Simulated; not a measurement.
# C9H17FN2Ti: one molecule under many settings, part 2 of 2

Gaussian basis; the settings change from run to run. Earlier steps stand in the parts before.

**8. B97M-V/cc-pVTZ**

Set apart from the defaults: atoms shaken by 0.03 Å, finite nuclei.

Contents of in.yaml:

```yaml
crystal:
  periodic: [false, false, false]
  atoms:
    - {symbol: C, position_ang: [-1.906483, 1.397566, 0.754433]}
    - {symbol: N, position_ang: [-0.538696, 1.140735, 1.096507]}
    - {symbol: C, position_ang: [0.097861, 2.230103, 1.793137]}
    - {symbol: Ti, position_ang: [0.583363, -0.134097, 0.264458]}
    - {symbol: F, position_ang: [1.704521, -0.599428, 1.667748]}
    - {symbol: N, position_ang: [-0.579759, -1.578032, -0.006021]}
    - {symbol: C, position_ang: [-1.092835, -2.329908, -1.126249]}
    - {symbol: C, position_ang: [-1.038718, -2.095183, 1.264149]}
    - {symbol: C, position_ang: [2.256012, 1.152021, -0.804967]}
    - {symbol: C, position_ang: [1.035431, 1.502817, -1.390756]}
    - {symbol: C, position_ang: [0.618429, 0.295619, -2.045195]}
    - {symbol: C, position_ang: [1.569055, -0.659512, -1.865192]}
    - {symbol: C, position_ang: [2.610639, -0.159523, -1.113457]}
    - {symbol: H, position_ang: [-2.459042, 1.612458, 1.621657]}
    - {symbol: H, position_ang: [-2.356464, 0.583154, 0.244160]}
    - {symbol: H, position_ang: [-2.040778, 2.273738, 0.043196]}
    - {symbol: H, position_ang: [1.127660, 2.010053, 2.097057]}
    - {symbol: H, position_ang: [0.123977, 3.176651, 1.220851]}
    - {symbol: H, position_ang: [-0.429937, 2.452242, 2.725442]}
    - {symbol: H, position_ang: [-2.211039, -2.318770, -1.001867]}
    - {symbol: H, position_ang: [-0.759402, -1.914451, -2.116011]}
    - {symbol: H, position_ang: [-0.862833, -3.354553, -1.064454]}
    - {symbol: H, position_ang: [-2.135294, -1.954671, 1.333290]}
    - {symbol: H, position_ang: [-0.642414, -1.486626, 2.103287]}
    - {symbol: H, position_ang: [-0.730861, -3.162563, 1.358885]}
    - {symbol: H, position_ang: [2.877364, 1.830776, -0.150182]}
    - {symbol: H, position_ang: [0.561451, 2.404969, -1.329983]}
    - {symbol: H, position_ang: [-0.356910, 0.208839, -2.565689]}
    - {symbol: H, position_ang: [1.484076, -1.693272, -2.263039]}
    - {symbol: H, position_ang: [3.502009, -0.738512, -0.787025]}
basis:
  gaussian: {orbitals: cc-pVTZ, nuclear_model: gaussian}
hamiltonian: {xc: {name: B97M-V}}
output: {forces: true}
```

Started as:

```console
$ dft run in.yaml --threads 11 --pin off --events-out ev --progress --plain --max-ram 166912MiB --backend cuda --devices 0, --max-vram 75GiB
```

What it wrote:

```text
Functional definition: B97M-V
  name "B97M-V"
  cite "Mardirossian & Head-Gordon, J. Chem. Phys. 142, 074111 (2015) doi:10.1063/1.4907719"
  cite "Becke, J. Chem. Phys. 107, 8554 (1997) doi:10.1063/1.475007"
  cite "Vydrov & Van Voorhis, J. Chem. Phys. 133, 244103 (2010) doi:10.1063/1.3521275"
  # Of w^i u^j: cxij and so on, Table III.
  parameter cx00 = 1.000
  parameter cx01 = 1.308
  parameter cx02 = 1.901
  parameter cx10 = 0.416
  parameter cx11 = 3.070
  parameter css00 = 1.000
  parameter css02 = -1.855
  parameter css10 = -5.668
  parameter css32 = -20.497
  parameter css42 = -20.364
  parameter cos00 = 1.000
  parameter cos01 = 1.573
  parameter cos03 = -6.298
  parameter cos10 = 2.535
  parameter cos32 = -6.427
  parameter b = 6.0
  parameter c = 0.01
  gx(w, u) = cx00 + cx01*u + cx02*u^2 + (cx10 + cx11*u)*w
  gss(w, u) = css00 + css02*u^2 + css10*w + (css32*w^3 + css42*w^4)*u^2
  gos(w, u) = cos00 + cos01*u + cos03*u^3 + cos10*w + cos32*w^3*u^2
  exchange = spin_sum(e_x_unif_s*gx(b97_w, b97_u_x))
  correlation = spin_sum(e_c_pw_mod_same_spin*gss(b97_w, b97_u_same))
      + integral(e_c_pw_mod_opposite_spin*gos(b97_w_opposite, b97_u_opposite)) + vv10(b, c)
3499 factors; their error is unknown
mean field evaluation 1: about -38393.6483 eV, gradient 1.2e2 eV
mean field evaluation 2: about -38010.8196 eV, gradient 5.1e2 eV
mean field evaluation 4: about -38388.0797 eV, gradient 1.6e2 eV
mean field evaluation 8: about -38425.1265 eV, gradient 7.0e-1 eV
mean field -38425.12706829 eV, -1412.0973742730 hartree, gradient 7.6e-5 eV, S^2 0.000000; 0 other end points of the search recorded, 0 dependent functions left out
the calculation of the forces begins
reference -38425.12718100 eV, -1412.0973784152 hartree; 58, 58 occupied and 608, 608 virtual orbitals, 3499 factors
Total energy: -38425.12718100 eV, -1412.0973784152 hartree
Atom 0 at    -1.906483     1.397566     0.754433 Å, force     0.784597     1.311363    -1.358516 eV/Å
Atom 1 at    -0.538696     1.140735     1.096507 Å, force    -0.005143     0.227532    -0.031901 eV/Å
Atom 2 at     0.097861     2.230103     1.793137 Å, force     0.056047     0.400416     0.246585 eV/Å
Atom 3 at     0.583363    -0.134097     0.264458 Å, force     1.592318    -0.087592     0.563745 eV/Å
Atom 4 at     1.704521    -0.599428     1.667748 Å, force    -0.431638     0.228225    -0.567384 eV/Å
Atom 5 at    -0.579759    -1.578032    -0.006021 Å, force     0.214950    -0.147554    -0.679530 eV/Å
Atom 6 at    -1.092835    -2.329908    -1.126249 Å, force    -1.305879     1.676861    -0.031658 eV/Å
Atom 7 at    -1.038718    -2.095183     1.264149 Å, force    -0.111474     0.240912     0.303336 eV/Å
Atom 8 at     2.256012     1.152021    -0.804967 Å, force     1.846532     2.225819     1.748643 eV/Å
Atom 9 at     1.035431     1.502817    -1.390756 Å, force     1.023465    -3.226903    -0.437103 eV/Å
Atom 10 at     0.618429     0.295619    -2.045195 Å, force    -2.901259     2.512989    -0.643606 eV/Å
Atom 11 at     1.569055    -0.659512    -1.865192 Å, force     0.398143    -3.425758    -1.159291 eV/Å
Atom 12 at     2.610639    -0.159523    -1.113457 Å, force     1.307058    -0.843270     0.662472 eV/Å
Atom 13 at    -2.459042     1.612458     1.621657 Å, force    -0.929076     0.373399     1.170383 eV/Å
Atom 14 at    -2.356464     0.583154     0.244160 Å, force    -0.202610    -0.876812    -0.239854 eV/Å
Atom 15 at    -2.040778     2.273738     0.043196 Å, force     0.296366    -0.600117     0.749036 eV/Å
Atom 16 at     1.127660     2.010053     2.097057 Å, force    -0.290446    -0.207073    -0.289370 eV/Å
Atom 17 at     0.123977     3.176651     1.220851 Å, force    -0.083308    -0.307443    -0.007920 eV/Å
Atom 18 at    -0.429937     2.452242     2.725442 Å, force    -0.095763     0.007977    -0.022791 eV/Å
Atom 19 at    -2.211039    -2.318770    -1.001867 Å, force     0.698076     0.133817    -0.744372 eV/Å
Atom 20 at    -0.759402    -1.914451    -2.116011 Å, force    -0.623232    -0.503243     1.229430 eV/Å
Atom 21 at    -0.862833    -3.354553    -1.064454 Å, force     0.700228    -1.396316     0.017385 eV/Å
Atom 22 at    -2.135294    -1.954671     1.333290 Å, force     0.308328    -0.540200    -0.015779 eV/Å
Atom 23 at    -0.642414    -1.486626     2.103287 Å, force     0.016057    -0.646563    -0.551319 eV/Å
Atom 24 at    -0.730861    -3.162563     1.358885 Å, force    -0.445910     0.721474     0.260493 eV/Å
Atom 25 at     2.877364     1.830776    -0.150182 Å, force    -0.914517    -0.934192    -0.934848 eV/Å
Atom 26 at     0.561451     2.404969    -1.329983 Å, force    -1.127178     1.858183     0.107952 eV/Å
Atom 27 at    -0.356910     0.208839    -2.565689 Å, force     1.062108    -0.086048     0.399396 eV/Å
Atom 28 at     1.484076    -1.693272    -2.263039 Å, force     0.209362     1.064285     0.481604 eV/Å
Atom 29 at     3.502009    -0.738512    -0.787025 Å, force    -1.046201     0.845832    -0.225217 eV/Å
Dipole moment:    -0.364408     0.055688    -0.314467 e Å
```

Wall time 5 s (1 × H100 with 11 threads of AMD EPYC 7R13, shared host).

Largest force 3.892 eV/Å, dipole 2.33 D.

**9. SVWN5/cc-pVTZ**

This run has unrestricted orbitals, a grid of angular degree 11.

Contents of in.yaml:

```yaml
crystal:
  periodic: [false, false, false]
  atoms:
    - {symbol: C, position_ang: [-1.882142, 1.394895, 0.760102]}
    - {symbol: N, position_ang: [-0.511464, 1.134709, 1.098282]}
    - {symbol: C, position_ang: [0.100815, 2.229446, 1.804665]}
    - {symbol: Ti, position_ang: [0.634177, -0.143489, 0.270668]}
    - {symbol: F, position_ang: [1.732709, -0.590393, 1.638919]}
    - {symbol: N, position_ang: [-0.584073, -1.560336, -0.021834]}
    - {symbol: C, position_ang: [-1.135987, -2.317730, -1.107807]}
    - {symbol: C, position_ang: [-1.050820, -2.064941, 1.256115]}
    - {symbol: C, position_ang: [2.283140, 1.164018, -0.791634]}
    - {symbol: C, position_ang: [1.048041, 1.473472, -1.399856]}
    - {symbol: C, position_ang: [0.595044, 0.319019, -2.063675]}
    - {symbol: C, position_ang: [1.563155, -0.698946, -1.882854]}
    - {symbol: C, position_ang: [2.604904, -0.174324, -1.103890]}
    - {symbol: H, position_ang: [-2.472212, 1.627918, 1.658699]}
    - {symbol: H, position_ang: [-2.327075, 0.525597, 0.273903]}
    - {symbol: H, position_ang: [-1.986288, 2.255327, 0.077781]}
    - {symbol: H, position_ang: [1.130613, 1.988585, 2.080741]}
    - {symbol: H, position_ang: [0.112970, 3.159065, 1.211169]}
    - {symbol: H, position_ang: [-0.442721, 2.445631, 2.735545]}
    - {symbol: H, position_ang: [-2.235655, -2.289068, -1.088398]}
    - {symbol: H, position_ang: [-0.811388, -1.930614, -2.071903]}
    - {symbol: H, position_ang: [-0.844008, -3.376831, -1.049363]}
    - {symbol: H, position_ang: [-2.144067, -1.980330, 1.337192]}
    - {symbol: H, position_ang: [-0.614441, -1.508407, 2.088411]}
    - {symbol: H, position_ang: [-0.782786, -3.122390, 1.385261]}
    - {symbol: H, position_ang: [2.866433, 1.824124, -0.166030]}
    - {symbol: H, position_ang: [0.527031, 2.416974, -1.337529]}
    - {symbol: H, position_ang: [-0.336750, 0.227839, -2.601560]}
    - {symbol: H, position_ang: [1.499211, -1.711371, -2.251412]}
    - {symbol: H, position_ang: [3.463615, -0.717448, -0.739709]}
basis:
  gaussian: {orbitals: cc-pVTZ, final_grid: {core_spheres: 5, valence_spheres: 4, degree: 11}}
magnetization: {spin_polarized: true, initial_magnetization: 0}
hamiltonian: {xc: {name: SVWN5}}
```

Launched as before.

What it wrote:

```text
Functional definition: SVWN5
  name "SVWN5"
  cite "Dirac, Proc. Camb. Phil. Soc. 26, 376 (1930) doi:10.1017/S0305004100016108"
  cite "Slater, Phys. Rev. 81, 385 (1951) doi:10.1103/PhysRev.81.385"
  cite "Vosko, Wilk & Nusair, Can. J. Phys. 58, 1200 (1980) doi:10.1139/p80-159"
  exchange = slater_x
  correlation = vwn5_c
3499 factors; their error is unknown
mean field evaluation 1: about -38206.2234 eV, gradient 9.6e1 eV
mean field evaluation 2: about -37819.3451 eV, gradient 3.6e2 eV
mean field evaluation 4: about -38164.0815 eV, gradient 1.7e2 eV
mean field evaluation 8: about -38247.8563 eV, gradient 2.9e0 eV
mean field -38247.88187312 eV, -1405.5837334918 hartree, gradient 4.8e-5 eV, S^2 0.000000; 0 other end points of the search recorded, 0 dependent functions left out
reference -38247.88192693 eV, -1405.5837354691 hartree; 58, 58 occupied and 608, 608 virtual orbitals, 3499 factors
Total energy: -38247.88192693 eV, -1405.5837354691 hartree
```

Wall time 3.8 s (1 × H100 with 11 threads of AMD EPYC 7R13, shared host).

⟨S²⟩ 0.000.

**10. wB97X-V/aug-pcseg-2**

Options: atoms shaken by 0.03 Å, density fitting with def2-universal-jkfit, finite nuclei, high accuracy.

Contents of in.yaml:

```yaml
crystal:
  periodic: [false, false, false]
  atoms:
    - {symbol: C, position_ang: [-1.915881, 1.431896, 0.751617]}
    - {symbol: N, position_ang: [-0.498615, 1.078886, 1.060635]}
    - {symbol: C, position_ang: [0.121297, 2.245700, 1.778500]}
    - {symbol: Ti, position_ang: [0.644937, -0.138712, 0.261745]}
    - {symbol: F, position_ang: [1.636156, -0.565879, 1.639132]}
    - {symbol: N, position_ang: [-0.603997, -1.562348, -0.048729]}
    - {symbol: C, position_ang: [-1.156477, -2.253959, -1.083136]}
    - {symbol: C, position_ang: [-0.966568, -2.042846, 1.262168]}
    - {symbol: C, position_ang: [2.310637, 1.181839, -0.788749]}
    - {symbol: C, position_ang: [1.081107, 1.489364, -1.409276]}
    - {symbol: C, position_ang: [0.531068, 0.296255, -2.107595]}
    - {symbol: C, position_ang: [1.595450, -0.715551, -1.895784]}
    - {symbol: C, position_ang: [2.608399, -0.132971, -1.110722]}
    - {symbol: H, position_ang: [-2.467029, 1.651569, 1.678998]}
    - {symbol: H, position_ang: [-2.350993, 0.536432, 0.239573]}
    - {symbol: H, position_ang: [-2.023052, 2.287245, 0.074296]}
    - {symbol: H, position_ang: [1.161477, 1.975252, 2.052486]}
    - {symbol: H, position_ang: [0.101211, 3.160976, 1.172161]}
    - {symbol: H, position_ang: [-0.420495, 2.411844, 2.711131]}
    - {symbol: H, position_ang: [-2.209371, -2.332844, -1.049407]}
    - {symbol: H, position_ang: [-0.852713, -1.890446, -2.161577]}
    - {symbol: H, position_ang: [-0.823372, -3.322175, -1.024638]}
    - {symbol: H, position_ang: [-2.200358, -1.899236, 1.361929]}
    - {symbol: H, position_ang: [-0.605387, -1.517020, 2.084879]}
    - {symbol: H, position_ang: [-0.717069, -3.131796, 1.365742]}
    - {symbol: H, position_ang: [2.906751, 1.848640, -0.230893]}
    - {symbol: H, position_ang: [0.505197, 2.429833, -1.344028]}
    - {symbol: H, position_ang: [-0.335747, 0.218453, -2.572536]}
    - {symbol: H, position_ang: [1.557993, -1.729634, -2.234194]}
    - {symbol: H, position_ang: [3.425327, -0.672027, -0.735741]}
basis:
  gaussian: {orbitals: aug-pcseg-2, fitting: {mean_field: def2-universal-jkfit}, nuclear_model: gaussian}
hamiltonian: {xc: {name: wB97X-V}}
accuracy: high
output: {forces: true}
```

The command is unchanged.

What it wrote:

```text
Functional definition: wB97X-V
  name "wB97X-V"
  cite "Mardirossian & Head-Gordon, Phys. Chem. Chem. Phys. 16, 9904 (2014) doi:10.1039/C3CP54374A"
  cite "Becke, J. Chem. Phys. 107, 8554 (1997) doi:10.1063/1.475007"
  cite "Vydrov & Van Voorhis, J. Chem. Phys. 133, 244103 (2010) doi:10.1063/1.3521275"
  parameter omega = 0.3/bohr
  parameter cx = 0.167
  parameter cx1 = 0.603
  parameter cx2 = 1.194
  parameter css0 = 0.556
  parameter css1 = -0.257
  parameter cos0 = 1.219
  parameter cos1 = -1.850
  parameter b = 6.0
  parameter c = 0.01
  exchange = spin_sum(e_x_unif_sr(omega)*poly(b97_u_x, 1 - cx, cx1, cx2)) + cx*exact_x_sr(omega) + exact_x_lr(omega)
  correlation = spin_sum(e_c_pw_same_spin*poly(b97_u_same, css0, css1))
      + integral(e_c_pw_opposite_spin*poly(b97_u_opposite, cos0, cos1)) + vv10(b, c)
1476 factors; integrals over basis functions are off by at most 1.1e0 eV
1476 factors; integrals over basis functions are off by at most 3.6e-4 eV
mean field evaluation 1: about -38403.7115 eV, gradient 9.5e1 eV
mean field evaluation 2: about -38361.3461 eV, gradient 2.1e2 eV
mean field evaluation 4: about -38422.7214 eV, gradient 1.4e1 eV
mean field evaluation 8: about -38423.0795 eV, gradient 9.7e-1 eV
mean field evaluation 16: about -38423.0807 eV, gradient 1.1e-3 eV
mean field evaluation 32: about -38423.0807 eV, gradient 9.0e-8 eV
mean field -38423.08071995 eV, -1412.0221723585 hartree, gradient 9.0e-8 eV, S^2 0.000000; 0 other end points of the search recorded, 3 dependent functions left out
the calculation of the forces begins
reference -38423.08071944 eV, -1412.0221723400 hartree; 58, 58 occupied and 963, 963 virtual orbitals, 1476 factors
Total energy: -38423.08071944 eV, -1412.0221723400 hartree
Atom 0 at    -1.915881     1.431896     0.751617 Å, force     0.684468    -1.669878    -0.274761 eV/Å
Atom 1 at    -0.498615     1.078886     1.060635 Å, force    -1.451483     2.743303     0.831986 eV/Å
Atom 2 at     0.121297     2.245700     1.778500 Å, force     0.280643    -1.504699    -0.314174 eV/Å
Atom 3 at     0.644937    -0.138712     0.261745 Å, force    -0.970079    -0.461427    -1.990381 eV/Å
Atom 4 at     1.636156    -0.565879     1.639132 Å, force     1.207578    -0.446639     1.224975 eV/Å
Atom 5 at    -0.603997    -1.562348    -0.048729 Å, force     2.210544     2.861495     2.252988 eV/Å
Atom 6 at    -1.156477    -2.253959    -1.083136 Å, force     1.146369    -2.214569    -3.839294 eV/Å
Atom 7 at    -0.966568    -2.042846     1.262168 Å, force    -4.394431    -1.673244    -1.307108 eV/Å
Atom 8 at     2.310637     1.181839    -0.788749 Å, force    -1.441168     0.245311    -1.000951 eV/Å
Atom 9 at     1.081107     1.489364    -1.409276 Å, force    -2.184333    -0.720070    -1.212523 eV/Å
Atom 10 at     0.531068     0.296255    -2.107595 Å, force     7.443107     1.148076     4.146415 eV/Å
Atom 11 at     1.595450    -0.715551    -1.895784 Å, force    -1.684001     1.850010    -0.087458 eV/Å
Atom 12 at     2.608399    -0.132971    -1.110722 Å, force    -0.456053    -1.124372    -0.680470 eV/Å
Atom 13 at    -2.467029     1.651569     1.678998 Å, force     0.073908    -0.096100    -0.164016 eV/Å
Atom 14 at    -2.350993     0.536432     0.239573 Å, force     0.026294     0.763701     0.474224 eV/Å
Atom 15 at    -2.023052     2.287245     0.074296 Å, force     0.224021     0.105974    -0.000940 eV/Å
Atom 16 at     1.161477     1.975252     2.052486 Å, force    -0.408891     0.356164    -0.160771 eV/Å
Atom 17 at     0.101211     3.160976     1.172161 Å, force     0.063943    -0.058451     0.012449 eV/Å
Atom 18 at    -0.420495     2.411844     2.711131 Å, force    -0.088267     0.132697     0.087457 eV/Å
Atom 19 at    -2.209371    -2.332844    -1.049407 Å, force    -1.682561     0.268452     0.060573 eV/Å
Atom 20 at    -0.852713    -1.890446    -2.161577 Å, force    -0.574070    -0.520671     2.210074 eV/Å
Atom 21 at    -0.823372    -3.322175    -1.024638 Å, force    -0.104154     0.257479    -0.309531 eV/Å
Atom 22 at    -2.200358    -1.899236     1.361929 Å, force     2.806454    -0.708208    -0.061754 eV/Å
Atom 23 at    -0.605387    -1.517020     2.084879 Å, force     1.067902     1.091193     1.157202 eV/Å
Atom 24 at    -0.717069    -3.131796     1.365742 Å, force    -0.309299     0.683734     0.050453 eV/Å
Atom 25 at     2.906751     1.848640    -0.230893 Å, force     0.523921     0.596626     0.659170 eV/Å
Atom 26 at     0.505197     2.429833    -1.344028 Å, force     0.597915    -0.521212     0.026565 eV/Å
Atom 27 at    -0.335747     0.218453    -2.572536 Å, force    -3.807777    -0.340901    -2.093950 eV/Å
Atom 28 at     1.557993    -1.729634    -2.234194 Å, force     0.053993    -0.405777    -0.076825 eV/Å
Atom 29 at     3.425327    -0.672027    -0.735741 Å, force     1.145509    -0.637998     0.380374 eV/Å
Dipole moment:    -0.211035     0.188883    -0.176867 e Å
```

Wall time 15 s (1 × H100 with 11 threads of AMD EPYC 7R13, shared host).

Largest force 8.597 eV/Å, dipole 1.60 D.

**11. All runs side by side**

```
               level  charge  multiplicity  geometry  functions  energy (eV)   time
rPW86-PBE/def2-TZVPD       0             1    shaken        648   -38583.856  5.5 s
     HSE06/def2-TZVP       0             1   relaxed        519   -38516.132  4.2 s
         PBE0/STO-3G       0             1    shaken         95   -37976.029  2.1 s
r2SCANh/ANO-RCC-VTZP       1             2   relaxed        657   -38542.130   17 s
  wB97X-V/def2-TZVPP       0             3   relaxed        674   -38421.474   18 s
  revPBE0/cc-pVTZ-DK       0             1   relaxed        666   -38548.376  3.2 s
      B97M-V/cc-pVTZ       0             1    shaken        666   -38425.127    5 s
       SVWN5/cc-pVTZ       0             1   relaxed        666   -38247.882  3.8 s
 wB97X-V/aug-pcseg-2       0             1    shaken       1024   -38423.081   15 s
```

**12. What came out**

What follows sums up all 2 parts.

| quantity | value |
| --- | --- |
| runs | 9 |
| quickest | PBE0/STO-3G, 2.1 s |
| slowest | wB97X-V/def2-TZVPP, 18 s |
| spread of total energies, same state and geometry | 300.5 eV |

wB97X-V/def2-TZVPP took 9 times as long as PBE0/STO-3G. The jobs differ in tasks and options as well as level. The totals spread over 300 eV; they can't be compared across methods or bases. Some of these runs are scalar-relativistic and others not, which shifts the totals of all-electron atoms past neon by eV; core potentials, where a basis has them, take the core out of the total altogether. At the PBE0-D4/def2-TZVP geometry and in the same state, runs without warnings or point charges leave forces up to 0.05 eV/Å (HSE06/def2-TZVP), against 19.9 eV/Å where the atoms were moved.
